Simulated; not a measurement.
# SiGeH₂ (singlet): from Hartree-Fock to the top rungs at distance Si1–H3 = 2.339 Å, cc-pVDZ, part 2 of 2

Gaussian basis; cc-pVDZ, core rule «outside noble gas», up to 19 orbitals frozen.

**9. CASSCF and MRCISD+Q, 2 electrons in 2 orbitals**

The input, in.yaml:

```yaml
crystal:
  periodic: [false, false, false]
  atoms:
    - {symbol: Si, position_ang: [0.000000, 0.076697, 1.516901]}
    - {symbol: Ge, position_ang: [0.000000, -0.004322, -0.648205]}
    - {symbol: H, position_ang: [0.000000, -0.521654, 3.778072]}
    - {symbol: H, position_ang: [0.000000, -1.304011, 0.669307]}
basis:
  gaussian: {orbitals: cc-pVDZ}
correlation: {method: fic_mrcisd_q, electrons: outside_noble_gas, active_space: {window: {electrons: 2, orbitals: 2}}}
```

On the command line:

```bash
> dft run in.yaml --threads 1 --pin off --events-out ev --progress --plain --max-ram 2393MiB
```

Standard output (excerpt; [...] marks lines left out):

```text
Functional definition: HF
  name "HF"
  cite "Fock, Z. Phys. 61, 126 (1930) doi:10.1007/BF01340294"
  parent pbe
[...]
599 factors; integrals over basis functions are off by at most 1.3e-3 eV
[...]
mean field -64361.55370843 eV, -2365.2434729568 hartree, gradient 2.1e-6 eV, S^2 0.000000; 0 other end points of the search recorded, 0 dependent functions left out; unrestricted orbitals would lower it
reference -64361.55370843 eV, -2365.2434729568 hartree; 24, 24 occupied and 31, 31 virtual orbitals, 599 factors
state -64362.67059430 eV, -2365.2845177554 hartree
contracted CI cycle   1: correlation 0.00000000 eV, 0.0000000000 hartree, residual 1.46e1 eV
contracted CI cycle   2: correlation -4.70565158 eV, -0.1729295060 hartree, residual 2.81e0 eV
contracted CI cycle   3: correlation -4.91938591 eV, -0.1807840975 hartree, residual 8.25e-1 eV
contracted CI cycle   4: correlation -4.93854664 eV, -0.1814882414 hartree, residual 2.82e-1 eV
contracted CI cycle   5: correlation -4.94111412 eV, -0.1815825947 hartree, residual 1.18e-1 eV
contracted CI cycle   6: correlation -4.94152964 eV, -0.1815978646 hartree, residual 4.50e-2 eV
contracted CI cycle   7: correlation -4.94158498 eV, -0.1815998984 hartree, residual 1.75e-2 eV
contracted CI cycle   8: correlation -4.94159276 eV, -0.1816001843 hartree, residual 5.66e-3 eV
contracted CI cycle   9: correlation -4.94159366 eV, -0.1816002174 hartree, residual 2.00e-3 eV
contracted CI cycle  10: correlation -4.94159377 eV, -0.1816002216 hartree, residual 7.90e-4 eV
state -64362.67059430 eV, -2365.2845177554 hartree; corrected -64368.32731066 eV, -2365.4923982476 hartree
Total energy: -64368.32731066 eV, -2365.4923982476 hartree
```

It took 2.7 s on 1 thread of Arm Neoverse V1, shared host.

From the report: 4 determinants; active occupations 1.81, 0.19.

**10. CASSCF and NEVPT2, 2 electrons in 2 orbitals**

Changes to in.yaml since step 9:

```diff
@@ -9,2 +9,2 @@
   gaussian: {orbitals: cc-pVDZ}
-correlation: {method: fic_mrcisd_q, electrons: outside_noble_gas, active_space: {window: {electrons: 2, orbitals: 2}}}
+correlation: {method: sc_nevpt2, electrons: outside_noble_gas, active_space: {window: {electrons: 2, orbitals: 2}}}
```

The command is unchanged.

Standard output:

```text
Functional definition: HF
  name "HF"
  cite "Fock, Z. Phys. 61, 126 (1930) doi:10.1007/BF01340294"
  parent pbe
  exchange = exact_x
  correlation = 0
599 factors; integrals over basis functions are off by at most 1.3e-3 eV
mean field evaluation 1: about -64360.9995 eV, gradient 8.1e0 eV
mean field evaluation 2: about -64361.0154 eV, gradient 8.1e0 eV
mean field evaluation 4: about -64361.5230 eV, gradient 1.9e0 eV
mean field evaluation 8: about -64361.5537 eV, gradient 3.1e-4 eV
mean field -64361.55370843 eV, -2365.2434729568 hartree, gradient 2.1e-6 eV, S^2 0.000000; 0 other end points of the search recorded, 0 dependent functions left out; unrestricted orbitals would lower it
reference -64361.55370843 eV, -2365.2434729568 hartree; 24, 24 occupied and 31, 31 virtual orbitals, 599 factors
state -64362.67059430 eV, -2365.2845177554 hartree
state -64362.67059430 eV, -2365.2845177554 hartree; corrected -64367.31660641 eV, -2365.4552555513 hartree
Total energy: -64367.31660641 eV, -2365.4552555513 hartree
```

Wall time 2.5 s (1 thread of Arm Neoverse V1, shared host).

From the report: 4 determinants; active occupations 1.81, 0.19.

**11. CASSCF and MRCISD+Q, 10 electrons in 10 orbitals**

Changes to in.yaml since step 10:

```diff
@@ -9,2 +9,2 @@
   gaussian: {orbitals: cc-pVDZ}
-correlation: {method: sc_nevpt2, electrons: outside_noble_gas, active_space: {window: {electrons: 2, orbitals: 2}}}
+correlation: {method: fic_mrcisd_q, electrons: outside_noble_gas, active_space: {window: {electrons: 10, orbitals: 10}, shells: [{species: Ge, l: s, shell: 4}, {species: Ge, l: p, shell: 4}, {species: H, l: s, shell: 1}, {species: Si, l: s, shell: 3}, {species: Si, l: p, shell: 3}]}}
```

The command is unchanged.

Standard output (excerpt; [...] marks lines left out):

```text
Functional definition: HF
  name "HF"
  cite "Fock, Z. Phys. 61, 126 (1930) doi:10.1007/BF01340294"
  parent pbe
[...]
1080 factors; integrals over basis functions are off by at most 1.6e-7 eV
[...]
mean field -64361.55379825 eV, -2365.2434762576 hartree, gradient 5.8e-6 eV, S^2 0.000000; 0 other end points of the search recorded, 0 dependent functions left out; unrestricted orbitals would lower it
reference -64361.55379825 eV, -2365.2434762576 hartree; 24, 24 occupied and 31, 31 virtual orbitals, 1080 factors
state -64365.14515039 eV, -2365.3754560146 hartree
contracted CI cycle   1: correlation 0.00000000 eV, 0.0000000000 hartree, residual 1.19e1 eV
contracted CI cycle   2: correlation -2.94739369 eV, -0.1083147203 hartree, residual 2.52e0 eV
contracted CI cycle   3: correlation -3.07111212 eV, -0.1128612887 hartree, residual 5.12e-1 eV
contracted CI cycle   4: correlation -3.07618284 eV, -0.1130476342 hartree, residual 1.15e-1 eV
contracted CI cycle   5: correlation -3.07643565 eV, -0.1130569247 hartree, residual 2.86e-2 eV
contracted CI cycle   6: correlation -3.07645115 eV, -0.1130574943 hartree, residual 6.84e-3 eV
contracted CI cycle   7: correlation -3.07645201 eV, -0.1130575260 hartree, residual 1.62e-3 eV
contracted CI cycle   8: correlation -3.07645206 eV, -0.1130575278 hartree, residual 3.88e-4 eV
state -64365.14515039 eV, -2365.3754560146 hartree; corrected -64368.45592283 eV, -2365.4971246576 hartree
Total energy: -64368.45592283 eV, -2365.4971246576 hartree
Checks for a lower state left out: starts, orbital_swaps
```

Run time: 13 s. Hardware: 1 thread of Arm Neoverse V1, shared host; peak memory 0.56 GiB.

From the report: 32,144 determinants; active occupations 1.99, 1.95, 1.94, 1.91, 1.79, 0.23, 0.10, 0.05, 0.03, 0.02.

**12. CASSCF and NEVPT2, 10 electrons in 10 orbitals**

The input, in.yaml:

```yaml
crystal:
  periodic: [false, false, false]
  atoms:
    - {symbol: Si, position_ang: [0.000000, 0.076697, 1.516901]}
    - {symbol: Ge, position_ang: [0.000000, -0.004322, -0.648205]}
    - {symbol: H, position_ang: [0.000000, -0.521654, 3.778072]}
    - {symbol: H, position_ang: [0.000000, -1.304011, 0.669307]}
basis:
  gaussian: {orbitals: cc-pVDZ}
correlation: {method: sc_nevpt2, electrons: outside_noble_gas, active_space: {window: {electrons: 10, orbitals: 10}, shells: [{species: Ge, l: s, shell: 4}, {species: Ge, l: p, shell: 4}, {species: H, l: s, shell: 1}, {species: Si, l: s, shell: 3}, {species: Si, l: p, shell: 3}]}}
```

Same command.

Standard output:

```text
Functional definition: HF
  name "HF"
  cite "Fock, Z. Phys. 61, 126 (1930) doi:10.1007/BF01340294"
  parent pbe
  exchange = exact_x
  correlation = 0
1080 factors; integrals over basis functions are off by at most 1.6e-7 eV
mean field evaluation 1: about -64360.9972 eV, gradient 8.1e0 eV
mean field evaluation 2: about -64361.0165 eV, gradient 8.1e0 eV
mean field evaluation 4: about -64361.5236 eV, gradient 1.9e0 eV
mean field evaluation 8: about -64361.5535 eV, gradient 1.5e-1 eV
mean field -64361.55379825 eV, -2365.2434762576 hartree, gradient 5.8e-6 eV, S^2 0.000000; 0 other end points of the search recorded, 0 dependent functions left out; unrestricted orbitals would lower it
reference -64361.55379825 eV, -2365.2434762576 hartree; 24, 24 occupied and 31, 31 virtual orbitals, 1080 factors
state -64365.14515039 eV, -2365.3754560146 hartree
state -64365.14515039 eV, -2365.3754560146 hartree; corrected -64367.69509942 eV, -2365.4691649130 hartree
Total energy: -64367.69509942 eV, -2365.4691649130 hartree
Checks for a lower state left out: starts, orbital_swaps
```

Run time: 9.5 s. Hardware: 1 thread of Arm Neoverse V1, shared host.

From the report: 32,144 determinants; active occupations 1.99, 1.95, 1.94, 1.91, 1.79, 0.23, 0.10, 0.05, 0.03, 0.02.

**13. How many determinants matter**

Natural occupations of the CASSCF valence state about the gap (report; correlated orbitals 1 to 10): 1.987, 1.951, 1.936, 1.907, 1.786, 0.229, 0.100, 0.049, 0.033, 0.024. The count of effectively unpaired electrons, Σ n²(2 − n)², is 0.42; a single determinant of this spin has 0.

**14. The ladder**

No level here is safe as a reference; RCCSDT(Q) serves as a yardstick only. Rows without a time come out of other runs: HF, MP2 and CCSD of CCSD(T), CCSDT of CCSDT(Q), CASSCF and MRCISD of the multireference runs.

Differences are taken before rounding.

```
          method  energy from the lowest RHF (meV)  from RCCSDT(Q) (meV)   time
             RHF                               0.0               +6903.6       
             UHF                            -690.2               +6213.4    6 s
            RMP2                           -5377.6               +1526.0       
            UMP2                           -4893.9               +2009.7       
            CISD                           -5649.6               +1254.0  1.2 s
           RCCSD                           -6400.1                +503.5       
           UCCSD                           -6304.5                +599.0       
        RCCSD(T)                           -6817.3                 +86.3  1.4 s
        UCCSD(T)                           -6698.9                +204.7   24 s
         BCCD(T)                           -6820.5                 +83.1  1.6 s
          RCCSDT                           -6861.2                 +42.3       
          UCCSDT                           -6844.6                 +59.0       
       RCCSDT(Q)                           -6903.6                     0  6.5 s
       UCCSDT(Q)                           -6903.2                  +0.4   53 s
     CASSCF pair                           -1116.9               +5786.7       
     NEVPT2 pair                           -5762.9               +1140.7  2.5 s
     MRCISD pair                           -6058.5                +845.1       
   MRCISD+Q pair                           -6773.6                +130.0  2.7 s
  CASSCF valence                           -3591.4               +3312.1       
  NEVPT2 valence                           -6141.4                +762.2  9.5 s
  MRCISD valence                           -6667.9                +235.7       
MRCISD+Q valence                           -6902.2                  +1.4   13 s
```

Among the levels timed on like hardware and quicker than the yardstick, those that no quicker one beats, quickest first: CISD (1.2 s, +1254.0 meV); RCCSD(T) (1.4 s, +86.3 meV); BCCD(T) (1.6 s, +83.1 meV).


**15. Results**

The summary covers parts 1 to 2.

| quantity | value |
| --- | --- |
| RCCSDT(Q) below the RHF energy | -6.9036 eV |
| RMP2 from RCCSDT(Q) | +1526.0 meV |
| UMP2 from RCCSDT(Q) | +2009.7 meV |
| RCCSD from RCCSDT(Q) | +503.5 meV |
| RCCSD(T) from RCCSDT(Q) | +86.3 meV |
| UCCSD(T) from RCCSDT(Q) | +204.7 meV |
| UCCSDT(Q) from RCCSDT(Q) | +0.4 meV |
| NEVPT2 pair from RCCSDT(Q) | +1140.7 meV |
| MRCISD+Q pair from RCCSDT(Q) | +130.0 meV |
| NEVPT2 valence from RCCSDT(Q) | +762.2 meV |
| T1 diagnostic | 0.028 |
| effectively unpaired electrons | 0.42 |

RCCSD(T) lands +86.3 meV from the yardstick (1.2 % of the correlation energy). CCSD(T) misses by +86.3 meV on the restricted determinant and by +204.7 meV on the unrestricted one; the two need not hold the same state or core. The occupations show some static correlation. Coupled cluster took another determinant than the lowest Hartree-Fock one. Warnings: restricted reference is unstable; spin contamination; coupled cluster took another determinant than the lowest; large T1 diagnostic.
